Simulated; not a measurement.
# NiS2 (Pa-3): magnetic orders compared, part 2 of 3

Which of a few magnetic orders of NiS2 (Pa-3) is lowest at one geometry?

DFT r²SCAN, scalar-relativistic, plane waves, PAW.

### 3 Antiferromagnetic, in the cell as typed

input.yaml reads:

```yaml
crystal:
  lattice:
    - [5.7011708673, 0.0, 0.0]
    - [0.0, 5.7011708673, 0.0]
    - [0.0, 0.0, 5.7011708673]
  atoms:
    - { symbol: Ni, position: [0.0, 0.0, 0.0], spin: 4.0 }
    - { symbol: Ni, position: [0.5, 0.0, 0.5], spin: 4.0 }
    - { symbol: Ni, position: [0.5, 0.5, 0.0], spin: -4.0 }
    - { symbol: Ni, position: [0.0, 0.5, 0.5], spin: -4.0 }
    - { symbol: S, position: [0.3948120593, 0.3948120593, 0.3948120593] }
    - { symbol: S, position: [0.1051879407, 0.6051879407, 0.8948120593] }
    - { symbol: S, position: [0.8948120593, 0.1051879407, 0.6051879407] }
    - { symbol: S, position: [0.6051879407, 0.8948120593, 0.1051879407] }
    - { symbol: S, position: [0.6051879407, 0.6051879407, 0.6051879407] }
    - { symbol: S, position: [0.8948120593, 0.3948120593, 0.1051879407] }
    - { symbol: S, position: [0.1051879407, 0.8948120593, 0.3948120593] }
    - { symbol: S, position: [0.3948120593, 0.1051879407, 0.8948120593] }
basis:
  ecutwfc: 500
  ecutrho_ratio: 4
kpoints:
  mp_grid: { grid: [4, 4, 4] }
hamiltonian:
  xc: r2scan
scf:
  occupations: { method: gaussian, width: 0.05 }
  lower_state_search: "off"
output:
  forces: true
  stress: true
  eigenvalues: true
  populations: true
magnetization:
  spin_polarized: true
```

Command:

```console
$ dft run input.yaml --threads 8 --pin off --max-ram 22528MiB --backend cpu --events-out ev --progress --plain --runs-dir out
```

The program printed:

```text
Warning: RAYON_NUM_THREADS=8 ignored (pool sized by the plan → 8); use --threads N
Engine: dft, aarch64-unknown-linux-gnu
Pseudopotentials: kind: paw
Pseudopotential: Ni, paw, valence charge 18, recommended cutoff 500 eV (meta_gga), Ni.paw
Pseudopotential: S, paw, valence charge 6, recommended cutoff 500 eV (meta_gga), S.paw
Functional definition: r2SCAN
  parameter k0 = 0.174
  parameter k1 = 0.065
  parameter a1 = 4.9479
  exchange = r2scan_x(k0 = k0, k1 = k1, a1 = a1)
  correlation = r2scan_c
Crystal: 12 atoms, lattice volume = 185.307 Å³
Basis set: ecut = 500 eV, 4729 PW (Γ), exchange–correlation on 180×180×180 points (64 copies of the dense FFT grid, shifted against one another)
Bands: 82, of which v1, the nominal top of the filled ones, is band 60 counted from 1 (59 counted from 0)
Symmetry: 4 space group operations
Space group: P21/c (ITA 14), of the structure as read, at distance tolerance 5.7e-5 Å
Magnetic group: BNS 61.436 (UNI 534), of the structure as read, at distance tolerance 5.7e-5 Å
k-points: 30 of 64
Non-local potential: Ni, projectors of the file, l = 0: 3, l = 1: 2, l = 2: 3, l = 3: 1
Non-local potential: S, projectors of the file, l = 0: 2, l = 1: 2, l = 2: 2
PAW form: soft (Blöchl's): semilocal exchange-correlation on the pseudo side does not see the compensation charge
PAW frozen core: Ni, regenerated for the run's functional (the file was generated under x = pbe(κ = 0.804, μ = 0.2195149727645171), c = pbe(β = 0.06672455060314922))
PAW frozen core: S, regenerated for the run's functional (the file was generated under x = pbe(κ = 0.804, μ = 0.2195149727645171), c = pbe(β = 0.06672455060314922))
PAW one-centre angular grid: Ni, 590 points (default); XC on 160 Gauss nodes
PAW one-centre angular grid: S, 302 points (default); XC on 160 Gauss nodes
Initial density: superposition of atomic densities (chi_scale 0.1, normalization cell, long waves kept (reshape's long-wave potential 0.00 eV rms))
Starting moments: Σ|m| = 16 μB on 4 of 12 sites
Starting magnetic order: altermagnet, d-wave, planar spin-momentum locking; spin-degenerate planes through Γ normal to [0 1 0], [1 0 0] of the run's lattice
Initial wavefunctions: pseudopotential atomic-orbital guess
Functional: x = r2scan, c = r2scan; τ floored in thin density (d = 2e-4 eV/Å³)
SCF iter   1: F=-30612.086998 eV  HF=-30625.506150 eV  |F-HF|=1.34e1  |Δ(HF+E_count)|=         —  Δρ=1.94e-1 (↑1.94e-1 ↓1.94e-1)  dr2=2.89e1  dr2_τ=5.76e-1  dr2_m=5.67e1  M=-0.000 μB ∫|m|=5.140 μB  β_m=0.30  ethr=3.10e-3  ⟨swp⟩=5.5  Hψ=18893  notcnv=0  defer=329
preconditioner: auto → Kerker (q_TF=auto, 2.538 Å⁻¹)  [metal: Δε(μ)=0.009 eV  Ē_g=11.305 eV  σ=0.050 eV  W_gap=0.10  n_scr=56 (ndim 8)  ℏωp=25.6 eV  f_vac=0.000  D(μ)=7.54/eV (n_scr^D=80)]
spin=Collinear: Kerker preconditioning applied to the charge; magnetization (m = ρ↑ − ρ↓) channel mixes plain (no charge-response kernel on spin).
SCF iter   2: F=-30631.575312 eV  HF=-30627.931972 eV  |F-HF|=3.64e0  |Δ(HF+E_count)|=    2.43e0  Δρ=1.03e-1 (↑1.03e-1 ↓1.03e-1)  dr2=2.06e0  dr2_τ=8.59e-2  dr2_m=1.71e1  M=-0.000 μB ∫|m|=6.688 μB  β_m=0.30  ethr=3.10e-3  ⟨swp⟩=3.0  Hψ=10352  notcnv=0  defer=840  κ⁻¹=1.0e0(r=1)
SCF iter   3: F=-30631.649004 eV  HF=-30630.375896 eV  |F-HF|=1.27e0  |Δ(HF+E_count)|=    2.44e0  Δρ=8.19e-2 (↑8.19e-2 ↓8.19e-2)  dr2=2.30e0  dr2_τ=5.95e-2  dr2_m=1.08e1  M=-0.000 μB ∫|m|=6.360 μB  β_m=0.30  ethr=1.72e-3  ⟨swp⟩=2.2  Hψ=7034  notcnv=0  defer=840  κ⁻¹=4.8e-3(r=2)
SCF iter   4: F=-30631.825847 eV  HF=-30631.509892 eV  |F-HF|=3.16e-1  |Δ(HF+E_count)|=    1.13e0  Δρ=4.64e-2 (↑4.64e-2 ↓4.64e-2)  dr2=1.25e0  dr2_τ=3.02e-2  dr2_m=3.29e0  M=0.000 μB ∫|m|=7.058 μB  β_m=0.30  ethr=1.72e-3  ⟨swp⟩=3.0  Hψ=7145  notcnv=0  defer=840  κ⁻¹=1.8e-4(r=3)
SCF iter   5: F=-30632.565267 eV  HF=-30632.093148 eV  |F-HF|=4.72e-1  |Δ(HF+E_count)|=   5.83e-1  Δρ=3.98e-2 (↑3.98e-2 ↓3.98e-2)  dr2=1.32e-1  dr2_τ=2.00e-2  dr2_m=2.66e0  M=-0.000 μB ∫|m|=6.700 μB  β_m=0.30  ethr=1.05e-3  ⟨swp⟩=2.8  Hψ=7116  notcnv=0  defer=840  κ⁻¹=7.4e-5(r=4)
SCF iter   6: F=-30632.706733 eV  HF=-30632.375158 eV  |F-HF|=3.32e-1  |Δ(HF+E_count)|=   2.82e-1  Δρ=2.82e-2 (↑2.82e-2 ↓2.81e-2)  dr2=2.47e-2  dr2_τ=7.63e-3  dr2_m=1.34e0  M=0.000 μB ∫|m|=6.740 μB  β_m=0.30  ethr=1.10e-4  ⟨swp⟩=2.0  Hψ=8400  notcnv=0  defer=840
Mixer restart at iter 6: flushing history
spin-set hold released at iteration 6 (site moments contracting): the magnetisation degrees of freedom join the quasi-Newton model from the next iteration; the mixer history was flushed
SCF iter   7: F=-30632.740366 eV  HF=-30632.555661 eV  |F-HF|=1.85e-1  |Δ(HF+E_count)|=   1.81e-1  Δρ=2.09e-2 (↑2.09e-2 ↓2.09e-2)  dr2=8.36e-3  dr2_τ=4.34e-3  dr2_m=7.39e-1  M=-0.000 μB ∫|m|=6.735 μB  β_m=0.30  ethr=2.06e-5  ⟨swp⟩=2.0  Hψ=9646  notcnv=0  defer=840  κ⁻¹=1.0e0(r=1)
SCF iter   8: F=-30632.771082 eV  HF=-30632.774288 eV  |F-HF|=3.21e-3  |Δ(HF+E_count)|=   2.19e-1  Δρ=2.15e-3 (↑2.15e-3 ↓2.10e-3)  dr2=7.87e-3  dr2_τ=6.26e-5  dr2_m=6.32e-3  M=0.000 μB ∫|m|=6.662 μB  β_m=0.30  ethr=6.97e-6  ⟨swp⟩=3.0  Hψ=9642  notcnv=0  defer=840  κ⁻¹=5.8e-3(r=2)
SCF iter   9: F=-30632.773711 eV  HF=-30632.774345 eV  |F-HF|=6.34e-4  |Δ(HF+E_count)|=   5.68e-5  Δρ=1.06e-3 (↑1.06e-3 ↓1.06e-3)  dr2=3.45e-3  dr2_τ=9.19e-6  dr2_m=1.43e-3  M=0.000 μB ∫|m|=6.663 μB  β_m=0.30  ethr=6.56e-6  ⟨swp⟩=1.1  Hψ=5892  notcnv=0  defer=840  κ⁻¹=1.2e-4(r=3)
SCF iter  10: F=-30632.775859 eV  HF=-30632.775578 eV  |F-HF|=2.81e-4  |Δ(HF+E_count)|=   1.23e-3  Δρ=2.92e-4 (↑2.45e-4 ↓2.92e-4)  dr2=1.32e-4  dr2_τ=3.13e-6  dr2_m=7.33e-5  M=0.000 μB ∫|m|=6.675 μB  β_m=0.30  ethr=2.88e-6  ⟨swp⟩=2.0  Hψ=7656  notcnv=0  defer=840  κ⁻¹=4.5e-5(r=4)
SCF iter  11: F=-30632.775808 eV  HF=-30632.775913 eV  |F-HF|=1.06e-4  |Δ(HF+E_count)|=   3.35e-4  Δρ=3.97e-4 (↑3.97e-4 ↓3.55e-4)  dr2=4.90e-4  dr2_τ=1.46e-6  dr2_m=6.26e-5  M=-0.000 μB ∫|m|=6.683 μB  β_m=0.30  ethr=1.10e-7  ⟨swp⟩=2.0  Hψ=7924  notcnv=0  defer=840  κ⁻¹=3.3e-5(r=5)
SCF iter  12: F=-30632.775881 eV  HF=-30632.775959 eV  |F-HF|=7.73e-5  |Δ(HF+E_count)|=   4.55e-5  Δρ=2.69e-4 (↑2.52e-4 ↓2.69e-4)  dr2=2.47e-4  dr2_τ=6.98e-7  dr2_m=3.11e-5  M=0.000 μB ∫|m|=6.684 μB  β_m=0.30  ethr=1.10e-7  ⟨swp⟩=1.0  Hψ=4332  notcnv=0  defer=840  κ⁻¹=7.8e-6(r=6)
SCF iter  13: F=-30632.775956 eV  HF=-30632.775950 eV  |F-HF|=6.17e-6  |Δ(HF+E_count)|=   8.88e-6  Δρ=3.39e-5 (↑3.39e-5 ↓3.33e-5)  dr2=2.91e-6  dr2_τ=4.25e-8  dr2_m=2.96e-7  M=-0.000 μB ∫|m|=6.684 μB  β_m=0.30  ethr=1.10e-7  ⟨swp⟩=2.0  Hψ=6472  notcnv=0  defer=840  κ⁻¹=1.5e-6(r=7)
SCF iter  14: F=-30632.775885 eV  HF=-30632.775877 eV  |F-HF|=8.44e-6  |Δ(HF+E_count)|=   7.32e-5  Δρ=4.32e-5 (↑4.32e-5 ↓4.20e-5)  dr2=4.52e-6  dr2_τ=3.23e-8  dr2_m=6.04e-7  M=0.000 μB ∫|m|=6.684 μB  β_m=0.30  ethr=2.43e-9  ⟨swp⟩=2.0  Hψ=6799  notcnv=0  defer=840  κ⁻¹=3.7e-7(r=8)
SCF iter  15: F=-30632.775885 eV  HF=-30632.775888 eV  |F-HF|=2.73e-6  |Δ(HF+E_count)|=   1.10e-5  Δρ=3.70e-5 (↑3.70e-5 ↓3.65e-5)  dr2=6.03e-6  dr2_τ=1.18e-8  dr2_m=4.55e-7  M=0.000 μB ∫|m|=6.684 μB  β_m=0.30  ethr=2.43e-9  ⟨swp⟩=2.0  Hψ=7698  notcnv=0  defer=840  κ⁻¹=1.6e-8(r=8)
SCF iter  16: F=-30632.775886 eV  HF=-30632.775887 eV  |F-HF|=1.03e-6  |Δ(HF+E_count)|=   3.48e-7  Δρ=2.18e-5 (↑2.16e-5 ↓2.18e-5)  dr2=2.16e-6  dr2_τ=4.63e-9  dr2_m=1.35e-7  M=-0.000 μB ∫|m|=6.684 μB  β_m=0.30  ethr=2.43e-9  ⟨swp⟩=1.0  Hψ=4080  notcnv=0  defer=840  κ⁻¹=9.9e-7(r=8)
SCF iter  17: F=-30632.775887 eV  HF=-30632.775887 eV  |F-HF|=1.14e-8  |Δ(HF+E_count)|=   1.82e-7  Δρ=1.92e-6 (↑1.88e-6 ↓1.92e-6)  dr2=5.72e-9  dr2_τ=9.60e-11  dr2_m=2.97e-9  M=0.000 μB ∫|m|=6.684 μB  ethr=8.33e-11  ⟨swp⟩=10.2  Hψ=27124  notcnv=0
SCF 1 converged in 17 iterations: F = -30632.775887 eV  dr2 = 5.72e-9
this state was not tested for a lower state beside it, because the mixer in use, unlike msr1, does not test its closes by its own steps (another_mixer; see scf.mixing.algorithm and scf.lower_state_search)
SCF converged after 17 iterations
Magnetization: 0.0000 μB (60.0000 up, 60.0000 down)
Absolute magnetization: 6.6834 μB (∫|ρ↑−ρ↓|, with the PAW one-centre terms)
Spin contamination: 3.5238 ħ² per cell (⟨S²⟩ above its minimum at these occupations)
Per-site moments (μB) at R_I (Å): [(1.3187069499694004, 0.9922127504128535), (1.3187069499694002, 0.9922127504128536), (-1.3187062538770378, 0.9922127504128536), (-1.318706253877038, 0.9922127504128536), (-0.05520071685595025, 0.8569284981200092), (-0.05520071685594988, 0.8569284981200089), (0.05520052182307784, 0.8569284981200089), (0.05520052182307757, 0.8569284981200089), (-0.05520071685595041, 0.8569284981200092), (-0.055200716855949836, 0.8569284981200089), (0.055200521823077824, 0.8569284981200089), (0.05520052182307763, 0.8569284981200089)]
Free energy (F): -30632.775887 eV
Harris-Foulkes:  -30632.775887 eV  (|F-HF|=1.14e-8)
Internal energy: -30632.774266 eV  (E = F + TS)
E sigma→0 (E₀):  -30632.775077 eV
Entropy (-TS):   -0.001621 eV (-0.135 meV/atom)
Fermi energy:    11.073165 eV
--- Per-component energies (eV) ---
  E_band       = -1702.998955
  E_kinetic    = 1969.930264
  E_local      = -19879.159694  (includes V_loc(G=0)·N_el)
  E_nonlocal   = 2804.255648
  E_hartree    = 8421.334971
  E_xc         = -1044.406396
  E_vxc        = -1214.361157  (∫ρ·V_xc dr)
  E_paw        = -11461.405561  (= ΣΔE_a)
  E_vpaw       = -2293.767525  (= ΣTr[D̂ρ^β])
  E_aug_tail   = 0.000979  (compensation charges beyond the density's cutoff)
  E_vtau       = 67.440921  (kinetic-family band-sum trace: ∫τ·v_τ [+ j·A + Jᵃ·Aᵃ] dr)
  E_ewald      = -11441.246068
  E_core_change = -2.078408  (= ΣΔE_core)
  E_smearing   = -0.001621  (= −TS)
  E_closure    = -0.000000  (closes the sum)
  Σ components = -30632.775887   (vs F -30632.775887, Δ=0.00e0)
--- Forces (eV/Å), atoms counted from 1 ---
  atom   1  Ni     0.00000000     0.00000000     0.00000000
  atom   2  Ni     0.00000000     0.00000000     0.00000000
  atom   3  Ni     0.00000000     0.00000000    -0.00000000
  atom   4  Ni     0.00000000     0.00000000     0.00000000
  atom   5  S     -0.00573850    -0.08580122     0.03887618
  atom   6  S      0.00573850     0.08580122     0.03887618
  atom   7  S     -0.00573850     0.08580028    -0.03887580
  atom   8  S      0.00573850    -0.08580028    -0.03887580
  atom   9  S      0.00573850     0.08580122    -0.03887618
  atom  10  S     -0.00573850    -0.08580122    -0.03887618
  atom  11  S      0.00573850    -0.08580028     0.03887580
  atom  12  S     -0.00573850     0.08580028     0.03887580
  max |Σ_I F_I| component: 1.39e-17 eV/Å
--- Stress (GPa, compression-positive) ---
       -0.455884      -0.000001       0.000000
        0.000000      -0.123268       0.000000
        0.000000       0.000000      -0.740417
  P = ⅓ Tr σ = -0.4399 GPa (-4.399 kbar)
--- Band table (eV; the first three rows and the last of 60) ---
  k-point 0 ↑: bands = ["-98.3519", "-98.3519", "-95.9990", "-95.9990", "-57.3099", "-57.3099", "-57.2678", "-57.2678", "-57.1673", "-57.1672", "-55.0053", "-55.0053", "-54.9863", "-54.9861", "-54.9610", "-54.9608", "-7.0087", "-5.6609", "-5.5958", "-5.5331", "-2.1836", "-2.1268", "-2.0608", "-1.1834", "3.7616", "3.8427", "3.9294", "4.2677", "4.2904", "4.3121", "4.3447", "5.0841", "5.1025", "5.1585", "5.1612", "5.1926", "5.3970", "5.6874", "5.9897", "6.1892", "6.8037", "6.8328", "6.8608", "6.8986", "7.0695", "7.2951", "7.4313", "7.6743", "7.7509", "7.7830", "7.9087", "8.0485", "8.2142", "8.3526", "8.4160", "8.4432", "8.9754", "9.5621", "9.9877", "11.0502", "11.7187", "11.9269", "12.0483", "12.5081", "12.7359", "13.6207", "13.6702", "13.7106", "15.9859", "16.9410", "16.9596", "16.9778", "17.5016", "17.5740", "17.6350", "18.2605", "18.2696", "18.3511", "18.3963", "18.4441", "18.6492", "18.6681"]
  k-point 1 ↑: bands = ["-98.3519", "-98.3519", "-95.9990", "-95.9990", "-57.3099", "-57.3099", "-57.2678", "-57.2678", "-57.1673", "-57.1673", "-55.0053", "-55.0053", "-54.9863", "-54.9862", "-54.9609", "-54.9609", "-6.8384", "-5.8641", "-5.5713", "-5.5594", "-2.1280", "-2.0914", "-1.9915", "-1.3955", "3.3246", "3.4947", "3.6593", "3.7099", "4.2107", "4.3114", "4.7112", "4.8852", "5.2240", "5.3661", "5.4077", "5.6621", "5.8122", "5.9004", "6.2723", "6.4717", "6.5079", "6.6583", "6.8387", "7.3521", "7.5013", "7.5175", "7.5335", "7.6818", "7.7737", "7.8755", "8.0321", "8.0920", "8.1925", "8.3329", "8.3926", "8.4805", "8.9624", "9.5844", "9.9966", "10.5218", "11.6093", "11.8135", "12.0166", "12.2859", "12.7001", "13.2220", "13.3839", "13.5243", "15.9641", "16.0901", "16.3768", "16.8520", "16.8532", "17.1922", "17.7431", "18.0359", "18.1191", "18.3661", "18.6771", "18.7814", "18.8592", "19.1805"]
  k-point 2 ↑: bands = ["-98.3519", "-98.3519", "-95.9990", "-95.9990", "-57.3099", "-57.3099", "-57.2678", "-57.2678", "-57.1673", "-57.1673", "-55.0053", "-55.0053", "-54.9862", "-54.9862", "-54.9609", "-54.9609", "-6.3872", "-6.3872", "-5.5440", "-5.5440", "-2.0571", "-2.0571", "-1.7698", "-1.7698", "3.1916", "3.1916", "3.3276", "3.3276", "4.2184", "4.2184", "5.1063", "5.1063", "5.3120", "5.3120", "5.4127", "5.4127", "6.1608", "6.1608", "6.6754", "6.6754", "6.8495", "6.8495", "7.1073", "7.1073", "7.6182", "7.6182", "7.6607", "7.6607", "7.9226", "7.9226", "8.2474", "8.2474", "8.2933", "8.2933", "8.4242", "8.4242", "9.2091", "9.2091", "10.0152", "10.0152", "11.5247", "11.5247", "12.1083", "12.1083", "12.8352", "12.8352", "13.1530", "13.1530", "15.5379", "15.5379", "16.1622", "16.1622", "16.7316", "16.7316", "17.9386", "17.9386", "18.5369", "18.5369", "18.8906", "18.8906", "19.1824", "19.1824"]
  k-point 29 ↓: bands = ["-98.3519", "-98.3519", "-95.9990", "-95.9990", "-57.3099", "-57.3099", "-57.2678", "-57.2678", "-57.1673", "-57.1673", "-55.0053", "-55.0053", "-54.9862", "-54.9862", "-54.9609", "-54.9609", "-5.9284", "-5.9284", "-5.8108", "-5.8108", "-2.3858", "-2.3858", "-2.2615", "-2.2615", "3.5612", "3.5612", "3.6906", "3.6906", "4.5029", "4.5029", "4.5575", "4.5575", "5.0011", "5.0011", "5.6149", "5.6149", "7.1978", "7.1978", "7.2409", "7.2409", "7.5351", "7.5351", "7.8245", "7.8245", "7.8598", "7.8598", "7.9106", "7.9106", "7.9277", "7.9277", "7.9835", "7.9835", "8.0768", "8.0768", "8.1770", "8.1770", "8.4692", "8.4692", "9.0408", "9.0408", "11.0991", "11.0991", "11.3997", "11.3997", "13.1927", "13.1927", "13.3138", "13.3138", "16.1047", "16.1047", "16.2998", "16.2998", "16.5773", "16.5773", "16.6122", "16.6122", "18.2467", "18.2467", "18.3609", "18.3609", "18.6955", "18.6955"]
--- Löwdin populations: 12 sites ---
  site symbol       q [e]    m [muB]
     0     Ni     17.1815     1.2464
     1     Ni     17.1815     1.2464
     2     Ni     17.1815    -1.2464
     3     Ni     17.1815    -1.2464
     4      S      6.2723    -0.1053
     5      S      6.2723    -0.1053
     6      S      6.2723     0.1053
     7      S      6.2723     0.1053
     8      S      6.2723    -0.1053
     9      S      6.2723    -0.1053
    10      S      6.2723     0.1053
    11      S      6.2723     0.1053
  spilling = 0.009131 (of n_electrons = 120.000000)
```

Run time: 37 s. Hardware: 8 threads of Arm Neoverse V1, shared host; peak memory 2 GiB.

Read off: volume 15.442 Å³/atom, pressure -0.44 GPa, mesh gap 0.05 eV, moments in the atoms' spheres Ni 1.32, -1.32; S -0.06, 0.06 μB.

In this order, neighbours among magnetic atoms: 4 of 12 parallel, 6 of 6 parallel (shell by shell, nearest first).

### 4 No spin polarisation

input.yaml, as its differences from that of step 3:

```diff
@@ -6,6 +6,6 @@
   atoms:
-    - { symbol: Ni, position: [0.0, 0.0, 0.0], spin: 4.0 }
-    - { symbol: Ni, position: [0.5, 0.0, 0.5], spin: 4.0 }
-    - { symbol: Ni, position: [0.5, 0.5, 0.0], spin: -4.0 }
-    - { symbol: Ni, position: [0.0, 0.5, 0.5], spin: -4.0 }
+    - { symbol: Ni, position: [0.0, 0.0, 0.0] }
+    - { symbol: Ni, position: [0.5, 0.0, 0.5] }
+    - { symbol: Ni, position: [0.5, 0.5, 0.0] }
+    - { symbol: Ni, position: [0.0, 0.5, 0.5] }
     - { symbol: S, position: [0.3948120593, 0.3948120593, 0.3948120593] }
@@ -27,3 +27,2 @@
   occupations: { method: gaussian, width: 0.05 }
-  lower_state_search: "off"
 output:
@@ -32,4 +31 @@
   eigenvalues: true
-  populations: true
-magnetization:
-  spin_polarized: true
```

Command:

```console
$ dft run input.yaml --threads 8 --pin off --max-ram 22528MiB --backend cpu --events-out ev --progress --plain --runs-dir out
```

The program printed, cut to the lines that bear on the results:

```text
Warning: RAYON_NUM_THREADS=8 ignored (pool sized by the plan → 8); use --threads N
[...]
[... 4 set-up lines as earlier in the session ...]
[...]
Crystal: 12 atoms, lattice volume = 185.307 Å³
[...]
  atom   5  S      0.00795615     0.00795615     0.00795615
  atom   6  S     -0.00795615    -0.00795615     0.00795615
  atom   7  S      0.00795615    -0.00795615    -0.00795615
  atom   8  S     -0.00795615     0.00795615    -0.00795615
[...]
--- Stress (GPa, compression-positive) ---
       -5.435810       0.000000       0.000000
        0.000000      -5.435810       0.000000
        0.000000       0.000000      -5.435810
  P = ⅓ Tr σ = -5.4358 GPa (-54.358 kbar)
--- Band table (eV; the first three rows and the last of 11) ---
[...]
```

Run time: 4.1 s. Hardware: 8 threads of Arm Neoverse V1, shared host; peak memory 1.4 GiB.

This gives: volume 15.442 Å³/atom, pressure -5.44 GPa, a metal on this mesh.

### 5 The orders side by side

| order | above the lowest (meV/atom) | largest moment (μB) | pressure (GPa) | gap on the mesh (eV) | order kept |
| --- | --- | --- | --- | --- | --- |
| ferromagnetic | 23.3 | 1.41 | -0.1 | 0.00 | yes |
| ferrimagnetic, in the cell as typed | 7.0 | 1.37 | -0.3 | 0.00 | yes |
| antiferromagnetic, in the cell as typed | 0.0 | 1.32 | -0.4 | 0.05 | yes |
| no spin polarisation | 128.9 | 0.00 | -5.4 | 0.00 | yes |

The first row is the run of the earlier session that started with parallel moments (-2552.7080 eV/atom).

The work goes on in this order: antiferromagnetic, in the cell as typed, the lowest.

[end of part 2 of 3]
